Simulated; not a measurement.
# InSb3: a listed cell, distorted in several ways

How do energy, forces, pressure and gap of InSb3 change under moves of single atoms, swapped elements, other functionals? Each case is one self-consistent run.

Program: an electronic-structure code. Level of theory: DFT PBE, scalar-relativistic, plane waves, PAW. These are calculated values, not measurements.

### 1 The structure to begin with

Symmetry: Fm-3m, No. 225, cubic system. Conventional cell: a = 7.589 Å, b = 7.589 Å, c = 7.589 Å, α = 90.00°, β = 90.00°, γ = 90.00°. In (site symmetry m-3m) is surrounded by 8 Sb at 3.29 Å. Sb (site symmetry -43m) is surrounded by 4 In at 3.29 Å and 4 Sb at 3.29 Å. Sb (site symmetry m-3m) is surrounded by 8 Sb at 3.29 Å.

Structure file:

```xyz
4
Lattice="0.0000 3.7946 3.7946 3.7946 0.0000 3.7946 3.7946 3.7946 0.0000" Properties=species:S:1:pos:R:3 pbc="T T T"
In    0.0000    0.0000    0.0000
Sb    1.8973    1.8973    1.8973
Sb    5.6918    5.6918    5.6918
Sb    3.7946    3.7946    3.7946
```

The structure comes from the Materials Project (structure only).

### 2 Functional and cell changed: r2SCAN

What differs from the listed cell: strain xx, yy, zz, yz, xz, xy = +2.2, +2.2, +2.2, +0.0, +0.0, +0.0 %.

input.yaml

```yaml
crystal:
  lattice:
    - [0.0, 3.8789459032, 3.8789459032]
    - [3.8789459032, 0.0, 3.8789459032]
    - [3.8789459032, 3.8789459032, 0.0]
  atoms:
    - { symbol: In, position: [0.0, 0.0, 0.0] }
    - { symbol: Sb, position: [0.25, 0.25, 0.25] }
    - { symbol: Sb, position: [0.75, 0.75, 0.75] }
    - { symbol: Sb, position: [0.5, 0.5, 0.5] }
basis:
  ecutwfc: 500
kpoints:
  mp_grid: { grid: [10, 10, 10] }
hamiltonian:
  xc: r2scan
scf:
  occupations: { method: gaussian, width: 0.1 }
output:
  forces: true
  stress: true
  eigenvalues: true
  populations: true
```

What it wrote (excerpt; [...] marks lines left out):

```text
Warning: RAYON_NUM_THREADS=1 ignored (pool sized by the plan → 1); use --threads N
[...]
Pseudopotentials: kind: paw
Pseudopotential: In, paw, valence charge 13, recommended cutoff 500 eV (meta_gga), In.paw
Pseudopotential: Sb, paw, valence charge 15, recommended cutoff 500 eV (meta_gga), Sb.paw
Functional definition: r2SCAN
[...]
Crystal: 4 atoms, lattice volume = 116.727 Å³
Basis set: ecut = 500 eV, 2975 PW (Γ), exchange–correlation on 180×180×180 points (64 copies of the dense FFT grid, shifted against one another)
Bands: 35, of which v1, the nominal top of the filled ones, is band 29 counted from 1 (28 counted from 0)
Symmetry: 48 space group operations
Space group: Fm-3m (ITA 225), of the structure as read, at distance tolerance 4.9e-5 Å
k-points: 47 of 1000
[...]
SCF iter   1: F=—  HF=-25108.033684 eV  |F-HF|=—  |Δ(HF+E_count)|=         —  Δρ=5.58e-3  dr2=1.92e-2  dr2_τ=1.21e-3  ethr=1.77e-3  ⟨swp⟩=10.2  Hψ=7742  notcnv=0
[...]
SCF iter   7: F=-25108.059392 eV  HF=-25108.059392 eV  |F-HF|=3.97e-9  |Δ(HF+E_count)|=   1.16e-8  Δρ=3.99e-6  dr2=2.04e-8  dr2_τ=3.31e-10  ethr=1.72e-10  ⟨swp⟩=9.1  Hψ=6994  notcnv=0
[...]
SCF converged after 7 iterations
Free energy (F): -25108.059392 eV
[...]
E sigma→0 (E₀):  -25108.052745 eV
Entropy (-TS):   -0.013293 eV (-3.323 meV/atom)
Fermi energy:    9.914872 eV
[...]
--- Forces (eV/Å), atoms counted from 1 ---
  atom   1  In    -0.00000000     0.00000000    -0.00000000
  atom   2  Sb     0.00000000     0.00000000    -0.00000000
  atom   3  Sb    -0.00000000    -0.00000000     0.00000000
  atom   4  Sb     0.00000000    -0.00000000    -0.00000000
[...]
--- Stress (GPa, compression-positive) ---
       -3.808585       0.000000      -0.000000
        0.000000      -3.808585       0.000000
       -0.000000       0.000000      -3.808585
  P = ⅓ Tr σ = -3.8086 GPa (-38.086 kbar)
--- Band table (eV; the first three rows and the last of 47) ---
[...]
--- Löwdin populations: 4 sites ---
  site symbol       q [e]
     0     In     13.2174
     1     Sb     14.9022
     2     Sb     14.9022
     3     Sb     14.8231
  spilling = 0.002674 (of n_electrons = 58.000000)
```

Run time: 47 s. Hardware: 1 thread of an Arm CPU, shared host; peak memory 0.86 GiB.

By site:

```
atom  Löwdin electrons
 In1             13.22
 Sb2             14.90
 Sb3             14.90
 Sb4             14.82
```

The Löwdin counts miss 0.16 of the 58 electrons, which the atomic orbitals do not span, so they are no charges.

### 3 Another functional, on a distorted cell: PBEsol

The change: strain xx, yy, zz, yz, xz, xy = -3.3, -3.3, -3.3, +0.0, +0.0, +0.0 %.

input.yaml

```yaml
crystal:
  lattice:
    - [0.0, 3.6710422348, 3.6710422348]
    - [3.6710422348, 0.0, 3.6710422348]
    - [3.6710422348, 3.6710422348, 0.0]
  atoms:
    - { symbol: In, position: [0.0, 0.0, 0.0] }
    - { symbol: Sb, position: [0.25, 0.25, 0.25] }
    - { symbol: Sb, position: [0.75, 0.75, 0.75] }
    - { symbol: Sb, position: [0.5, 0.5, 0.5] }
basis:
  ecutwfc: 420
kpoints:
  mp_grid: { grid: [10, 10, 10] }
hamiltonian:
  xc: pbesol
scf:
  occupations: { method: gaussian, width: 0.1 }
output:
  forces: true
  stress: true
  eigenvalues: true
```

What it wrote (excerpt; [...] marks lines left out):

```text
Warning: RAYON_NUM_THREADS=1 ignored (pool sized by the plan → 1); use --threads N
[...]
Pseudopotentials: kind: paw
Pseudopotential: In, paw, valence charge 13, recommended cutoff 420 eV (normal), In.paw
Pseudopotential: Sb, paw, valence charge 15, recommended cutoff 420 eV (normal), Sb.paw
Functional definition: PBEsol
[...]
Crystal: 4 atoms, lattice volume = 98.946 Å³
Basis set: ecut = 420 eV, 1917 PW (Γ), exchange–correlation on 72×72×72 points (8 copies of the dense FFT grid, shifted against one another)
Bands: 35, of which v1, the nominal top of the filled ones, is band 29 counted from 1 (28 counted from 0)
Symmetry: 48 space group operations
Space group: Fm-3m (ITA 225), of the structure as read, at distance tolerance 4.6e-5 Å
k-points: 47 of 1000
[...]
SCF iter   1: F=—  HF=-24749.121723 eV  |F-HF|=—  |Δ(HF+E_count)|=         —  Δρ=2.70e-3  dr2=5.70e-3  ethr=1.77e-3  ⟨swp⟩=9.3  Hψ=7473  notcnv=0
[...]
SCF iter   7: F=-24749.113925 eV  HF=-24749.113925 eV  |F-HF|=3.79e-8  |Δ(HF+E_count)|=   2.14e-7  Δρ=7.35e-6  dr2=3.36e-8  ethr=1.72e-10  ⟨swp⟩=8.6  Hψ=7039  notcnv=0
[...]
SCF converged after 7 iterations
Free energy (F): -24749.113925 eV
[...]
E sigma→0 (E₀):  -24749.110274 eV
Entropy (-TS):   -0.007303 eV (-1.826 meV/atom)
Fermi energy:    12.345687 eV
[...]
--- Forces (eV/Å), atoms counted from 1 ---
  atom   1  In    -0.00000000     0.00000000     0.00000000
  atom   2  Sb    -0.00000000    -0.00000000    -0.00000000
  atom   3  Sb    -0.00000000     0.00000000     0.00000000
  atom   4  Sb     0.00000000     0.00000000    -0.00000000
[...]
--- Stress (GPa, compression-positive) ---
        2.937708       0.000000       0.000000
        0.000000       2.937708      -0.000000
        0.000000      -0.000000       2.937708
  P = ⅓ Tr σ = 2.9377 GPa (29.377 kbar)
--- Band table (eV; the first three rows and the last of 47) ---
[...]
```

It took 16 s on 1 thread of an Arm CPU, shared host; peak memory 0.43 GiB.

### 4 One atom moved

Against the listed cell: atom 1 (In) moved by 0.22 Å.

input.yaml

```yaml
crystal:
  lattice:
    - [0.0, 3.794555, 3.794555]
    - [3.794555, 0.0, 3.794555]
    - [3.794555, 3.794555, 0.0]
  atoms:
    - { symbol: In, position: [-0.0506106777, 0.0161771275, 0.0101500703] }
    - { symbol: Sb, position: [0.25, 0.25, 0.25] }
    - { symbol: Sb, position: [0.75, 0.75, 0.75] }
    - { symbol: Sb, position: [0.5, 0.5, 0.5] }
basis:
  ecutwfc: 420
kpoints:
  mp_grid: { grid: [8, 8, 8] }
hamiltonian:
  xc: pbe
scf:
  occupations: { method: gaussian, width: 0.1 }
output:
  forces: true
  stress: true
  eigenvalues: true
```

What it wrote (excerpt; [...] marks lines left out):

```text
Warning: RAYON_NUM_THREADS=1 ignored (pool sized by the plan → 1); use --threads N
[...]
Pseudopotentials: kind: paw
Pseudopotential: In, paw, valence charge 13, recommended cutoff 420 eV (normal), In.paw
Pseudopotential: Sb, paw, valence charge 15, recommended cutoff 420 eV (normal), Sb.paw
Functional definition: PBE
[...]
Crystal: 4 atoms, lattice volume = 109.273 Å³
Basis set: ecut = 420 eV, 2109 PW (Γ), exchange–correlation on 72×72×72 points (8 copies of the dense FFT grid, shifted against one another)
Bands: 35, of which v1, the nominal top of the filled ones, is band 29 counted from 1 (28 counted from 0)
Symmetry: 1 space group operations
Space group: P1 (ITA 1), of the structure as read, at distance tolerance 4.8e-5 Å
k-points: 260 of 512 (time reversal used)
[...]
SCF iter   1: F=—  HF=-25050.582832 eV  |F-HF|=—  |Δ(HF+E_count)|=         —  Δρ=1.57e-3  dr2=4.01e-3  ethr=1.77e-3  ⟨swp⟩=9.7  Hψ=41673  notcnv=0
[...]
SCF iter   7: F=-25050.579284 eV  HF=-25050.579284 eV  |F-HF|=1.85e-8  |Δ(HF+E_count)|=   1.36e-7  Δρ=5.20e-6  dr2=1.88e-8  ethr=1.72e-10  ⟨swp⟩=8.7  Hψ=36378  notcnv=0
[...]
SCF converged after 7 iterations
Free energy (F): -25050.579284 eV
[...]
E sigma→0 (E₀):  -25050.574064 eV
Entropy (-TS):   -0.010440 eV (-2.610 meV/atom)
Fermi energy:    10.973174 eV
[...]
--- Forces (eV/Å), atoms counted from 1 ---
  atom   1  In    -0.24386696     0.36597047     0.31497092
  atom   2  Sb     0.14855185    -0.15068244    -0.14757104
  atom   3  Sb    -0.01660381    -0.04056603    -0.01979512
  atom   4  Sb     0.11191812    -0.17472017    -0.14760366
[...]
--- Stress (GPa, compression-positive) ---
        0.097772      -0.183635      -0.159002
       -0.183635       0.027951       0.235438
       -0.159002       0.235438       0.059118
  P = ⅓ Tr σ = 0.0616 GPa (0.616 kbar)
--- Band table (eV; the first three rows and the last of 260) ---
[...]
```

Wall time 2.6 min (1 thread of an Arm CPU, shared host); peak memory 0.87 GiB.

### 5 Substitution of an element, cell strained: Sb → P, probe on a coarse mesh

Against the listed cell: P takes all sites of Sb, and lengths are scaled by 0.897 as a first guess of the size; strain xx, yy, zz, yz, xz, xy = +3.9, +3.9, +3.9, +0.0, +0.0, +0.0 %.

input.yaml

```yaml
crystal:
  lattice:
    - [0.0, 3.5355837895, 3.5355837895]
    - [3.5355837895, 0.0, 3.5355837895]
    - [3.5355837895, 3.5355837895, 0.0]
  atoms:
    - { symbol: In, position: [0.0, 0.0, 0.0] }
    - { symbol: P, position: [0.25, 0.25, 0.25] }
    - { symbol: P, position: [0.75, 0.75, 0.75] }
    - { symbol: P, position: [0.5, 0.5, 0.5] }
basis:
  ecutwfc: 420
kpoints:
  mp_grid: { grid: [4, 4, 4] }
hamiltonian:
  xc: pbe
scf:
  occupations: { method: gaussian, width: 0.1 }
output:
  forces: true
  stress: true
  eigenvalues: true
```

What it wrote (excerpt; [...] marks lines left out):

```text
Warning: RAYON_NUM_THREADS=1 ignored (pool sized by the plan → 1); use --threads N
[...]
Pseudopotentials: kind: paw
Pseudopotential: In, paw, valence charge 13, recommended cutoff 420 eV (normal), In.paw
Pseudopotential: P, paw, valence charge 5, recommended cutoff 420 eV (normal), P.paw
Functional definition: PBE
[...]
Crystal: 4 atoms, lattice volume = 88.392 Å³
Basis set: ecut = 420 eV, 1759 PW (Γ), exchange–correlation on 72×72×72 points (8 copies of the dense FFT grid, shifted against one another)
Bands: 18, of which v1, the nominal top of the filled ones, is band 14 counted from 1 (13 counted from 0)
Symmetry: 48 space group operations
Space group: Fm-3m (ITA 225), of the structure as read, at distance tolerance 4.5e-5 Å
k-points: 8 of 64
[...]
SCF iter   1: F=—  HF=-7861.436078 eV  |F-HF|=—  |Δ(HF+E_count)|=         —  Δρ=3.95e-3  dr2=3.00e-2  ethr=1.77e-3  ⟨swp⟩=8.2  Hψ=1806  notcnv=0
[...]
SCF iter   6: F=-7861.430617 eV  HF=-7861.430617 eV  |F-HF|=2.91e-10  |Δ(HF+E_count)|=   1.12e-7  Δρ=5.96e-6  dr2=1.78e-8  ethr=3.57e-10  ⟨swp⟩=10.1  Hψ=876  notcnv=0
[...]
SCF converged after 6 iterations
Free energy (F): -7861.430617 eV
[...]
E sigma→0 (E₀):  -7861.415735 eV
Entropy (-TS):   -0.029765 eV (-7.441 meV/atom)
Fermi energy:    7.277182 eV
[...]
--- Forces (eV/Å), atoms counted from 1 ---
  atom   1  In    -0.00000000     0.00000000     0.00000000
  atom   2  P      0.00000000    -0.00000000    -0.00000000
  atom   3  P      0.00000000     0.00000000     0.00000000
  atom   4  P      0.00000000    -0.00000000    -0.00000000
[...]
--- Stress (GPa, compression-positive) ---
      -11.814429       0.000000       0.000000
        0.000000     -11.814429      -0.000000
       -0.000000      -0.000000     -11.814429
  P = ⅓ Tr σ = -11.8144 GPa (-118.144 kbar)
--- Band table (eV; the first three rows and the last of 8) ---
[... band rows left out ...]
[...]
```

It took 2.6 s on 1 thread of an Arm CPU, shared host; peak memory 0.31 GiB.

### 6 Substitution of an element, cell strained: Sb → P

input.yaml, as its differences from that of step 5:

```diff
@@ -13,3 +13,3 @@
 kpoints:
-  mp_grid: { grid: [4, 4, 4] }
+  mp_grid: { grid: [10, 10, 10] }
 hamiltonian:
```

What it wrote (excerpt; [...] marks lines left out):

```text
Warning: RAYON_NUM_THREADS=1 ignored (pool sized by the plan → 1); use --threads N
[...]
Pseudopotentials: kind: paw
Pseudopotential: In, paw, valence charge 13, recommended cutoff 420 eV (normal), In.paw
Pseudopotential: P, paw, valence charge 5, recommended cutoff 420 eV (normal), P.paw
Functional definition: PBE
[...]
Crystal: 4 atoms, lattice volume = 88.392 Å³
Basis set: ecut = 420 eV, 1759 PW (Γ), exchange–correlation on 72×72×72 points (8 copies of the dense FFT grid, shifted against one another)
Bands: 18, of which v1, the nominal top of the filled ones, is band 14 counted from 1 (13 counted from 0)
Symmetry: 48 space group operations
Space group: Fm-3m (ITA 225), of the structure as read, at distance tolerance 4.5e-5 Å
k-points: 47 of 1000
[...]
SCF iter   1: F=—  HF=-7861.584824 eV  |F-HF|=—  |Δ(HF+E_count)|=         —  Δρ=1.65e-3  dr2=5.46e-3  ethr=1.77e-3  ⟨swp⟩=8.3  Hψ=10923  notcnv=0
[...]
SCF iter   6: F=-7861.581254 eV  HF=-7861.581254 eV  |F-HF|=6.74e-9  |Δ(HF+E_count)|=   2.73e-7  Δρ=5.42e-6  dr2=2.06e-8  ethr=3.57e-10  ⟨swp⟩=11.2  Hψ=5393  notcnv=0
[...]
SCF converged after 6 iterations
Free energy (F): -7861.581254 eV
[...]
E sigma→0 (E₀):  -7861.573310 eV
Entropy (-TS):   -0.015889 eV (-3.972 meV/atom)
Fermi energy:    7.322288 eV
[...]
--- Forces (eV/Å), atoms counted from 1 ---
  atom   1  In    -0.00000000     0.00000000    -0.00000000
  atom   2  P     -0.00000000     0.00000000     0.00000000
  atom   3  P      0.00000000     0.00000000     0.00000000
  atom   4  P      0.00000000    -0.00000000     0.00000000
[...]
--- Stress (GPa, compression-positive) ---
      -11.227850       0.000000       0.000000
        0.000000     -11.227850       0.000000
        0.000000       0.000000     -11.227850
  P = ⅓ Tr σ = -11.2279 GPa (-112.279 kbar)
--- Band table (eV; the first three rows and the last of 47) ---
[... band rows left out ...]
[...]
```

Run time: 12 s. Hardware: 1 thread of an Arm CPU, shared host; peak memory 0.38 GiB.

### 7 Substitution of an element, cell strained: Sb → As, probe on a coarse mesh

Against the listed cell: As takes all sites of Sb, and lengths are scaled by 0.936 as a first guess of the size; strain xx, yy, zz, yz, xz, xy = -3.6, -3.6, -3.6, +0.0, +0.0, +0.0 %.

input.yaml

```yaml
crystal:
  lattice:
    - [0.0, 3.4232639026, 3.4232639026]
    - [3.4232639026, 0.0, 3.4232639026]
    - [3.4232639026, 3.4232639026, 0.0]
  atoms:
    - { symbol: In, position: [0.0, 0.0, 0.0] }
    - { symbol: As, position: [0.25, 0.25, 0.25] }
    - { symbol: As, position: [0.75, 0.75, 0.75] }
    - { symbol: As, position: [0.5, 0.5, 0.5] }
basis:
  ecutwfc: 420
kpoints:
  mp_grid: { grid: [4, 4, 4] }
hamiltonian:
  xc: pbe
scf:
  occupations: { method: gaussian, width: 0.1 }
output:
  forces: true
  stress: true
  eigenvalues: true
```

What it wrote (excerpt; [...] marks lines left out):

```text
[...]
SCF converged after 7 iterations
Free energy (F): -20164.714640 eV
[...]
E sigma→0 (E₀):  -20164.693175 eV
Entropy (-TS):   -0.042929 eV (-10.732 meV/atom)
Fermi energy:    12.253984 eV
[...]
--- Forces (eV/Å), atoms counted from 1 ---
  atom   1  In    -0.00000000     0.00000000     0.00000000
  atom   2  As     0.00000000    -0.00000000     0.00000000
  atom   3  As     0.00000000    -0.00000000     0.00000000
  atom   4  As     0.00000000    -0.00000000    -0.00000000
[...]
--- Stress (GPa, compression-positive) ---
        1.496904       0.000000       0.000000
        0.000000       1.496904      -0.000000
        0.000000      -0.000000       1.496904
  P = ⅓ Tr σ = 1.4969 GPa (14.969 kbar)
--- Band table (eV; the first three rows and the last of 8) ---
[...]
```

Wall time 3.1 s (1 thread of an Arm CPU, shared host); peak memory 0.33 GiB.

### 8 One element swapped, cell strained: Sb → As

input.yaml, as its differences from that of step 7:

```diff
@@ -13,3 +13,3 @@
 kpoints:
-  mp_grid: { grid: [4, 4, 4] }
+  mp_grid: { grid: [10, 10, 10] }
 hamiltonian:
@@ -22 +22,2 @@
   eigenvalues: true
+  populations: true
```

What it wrote (excerpt; [...] marks lines left out):

```text
Warning: RAYON_NUM_THREADS=1 ignored (pool sized by the plan → 1); use --threads N
[...]
Pseudopotentials: kind: paw
Pseudopotential: In, paw, valence charge 13, recommended cutoff 420 eV (normal), In.paw
Pseudopotential: As, paw, valence charge 15, recommended cutoff 420 eV (normal), As.paw
Functional definition: PBE
[...]
Crystal: 4 atoms, lattice volume = 80.233 Å³
Basis set: ecut = 420 eV, 1471 PW (Γ), exchange–correlation on 72×72×72 points (8 copies of the dense FFT grid, shifted against one another)
Bands: 35, of which v1, the nominal top of the filled ones, is band 29 counted from 1 (28 counted from 0)
Symmetry: 48 space group operations
Space group: Fm-3m (ITA 225), of the structure as read, at distance tolerance 4.3e-5 Å
k-points: 47 of 1000
[...]
SCF iter   1: F=—  HF=-20164.868140 eV  |F-HF|=—  |Δ(HF+E_count)|=         —  Δρ=1.33e-3  dr2=1.68e-3  ethr=1.77e-3  ⟨swp⟩=6.6  Hψ=6430  notcnv=0
[...]
SCF converged after 6 iterations
Free energy (F): -20164.866479 eV
[...]
E sigma→0 (E₀):  -20164.860937 eV
Entropy (-TS):   -0.011084 eV (-2.771 meV/atom)
Fermi energy:    12.296897 eV
[...]
--- Forces (eV/Å), atoms counted from 1 ---
  atom   1  In    -0.00000000     0.00000000     0.00000000
  atom   2  As     0.00000000     0.00000000    -0.00000000
  atom   3  As     0.00000000    -0.00000000    -0.00000000
  atom   4  As     0.00000000     0.00000000    -0.00000000
[...]
--- Stress (GPa, compression-positive) ---
        2.778470       0.000000      -0.000000
        0.000000       2.778470       0.000000
        0.000000      -0.000000       2.778470
  P = ⅓ Tr σ = 2.7785 GPa (27.785 kbar)
--- Band table (eV; the first three rows and the last of 47) ---
[...]
--- Löwdin populations: 4 sites ---
  site symbol       q [e]
     0     In     12.9986
     1     As     14.9780
     2     As     14.9780
     3     As     14.8751
  spilling = 0.002934 (of n_electrons = 58.000000)
```

Wall time 16 s (1 thread of an Arm CPU, shared host); peak memory 0.4 GiB.

Per atom:

```
atom  Löwdin electrons
 In1             13.00
 As2             14.98
 As3             14.98
 As4             14.88
```

The Löwdin counts miss 0.17 of the 58 electrons, which the atomic orbitals do not span, so they are no charges.

### 9 Summary of results

```
step                                               case  energy (meV/atom)  pressure (GPa)  largest force (eV/Å)  gap on the mesh (eV)
                               listed cell, run earlier                  0            -0.1                  0.00                  0.00
   2                functional and cell changed: r2SCAN                n/a            -3.8                  0.00                  0.00
   3    another functional, on a distorted cell: PBEsol                n/a             2.9                  0.00                  0.00
   4                                     one atom moved             +13.1*             0.1                  0.54                  0.00
   6  substitution of an element, cell strained: Sb → P                n/a           -11.2                  0.00                  0.00
   8        one element swapped, cell strained: Sb → As                n/a             2.8                  0.00                  0.00
```

Energies are counted from the listed cell, with the smearing taken to zero; a star marks another k mesh, which can shift energies by itself, so starred rows don't rank against the others. Other atoms or functionals have another zero of energy (n/a). A gap of 0.00 means none on the mesh at this level.

What this shows: The listed cell carries -0.1 GPa and forces up to 0.00 eV/Å at this level, so it is close to this functional's equilibrium. The runs treat Sb without spin-orbit coupling.
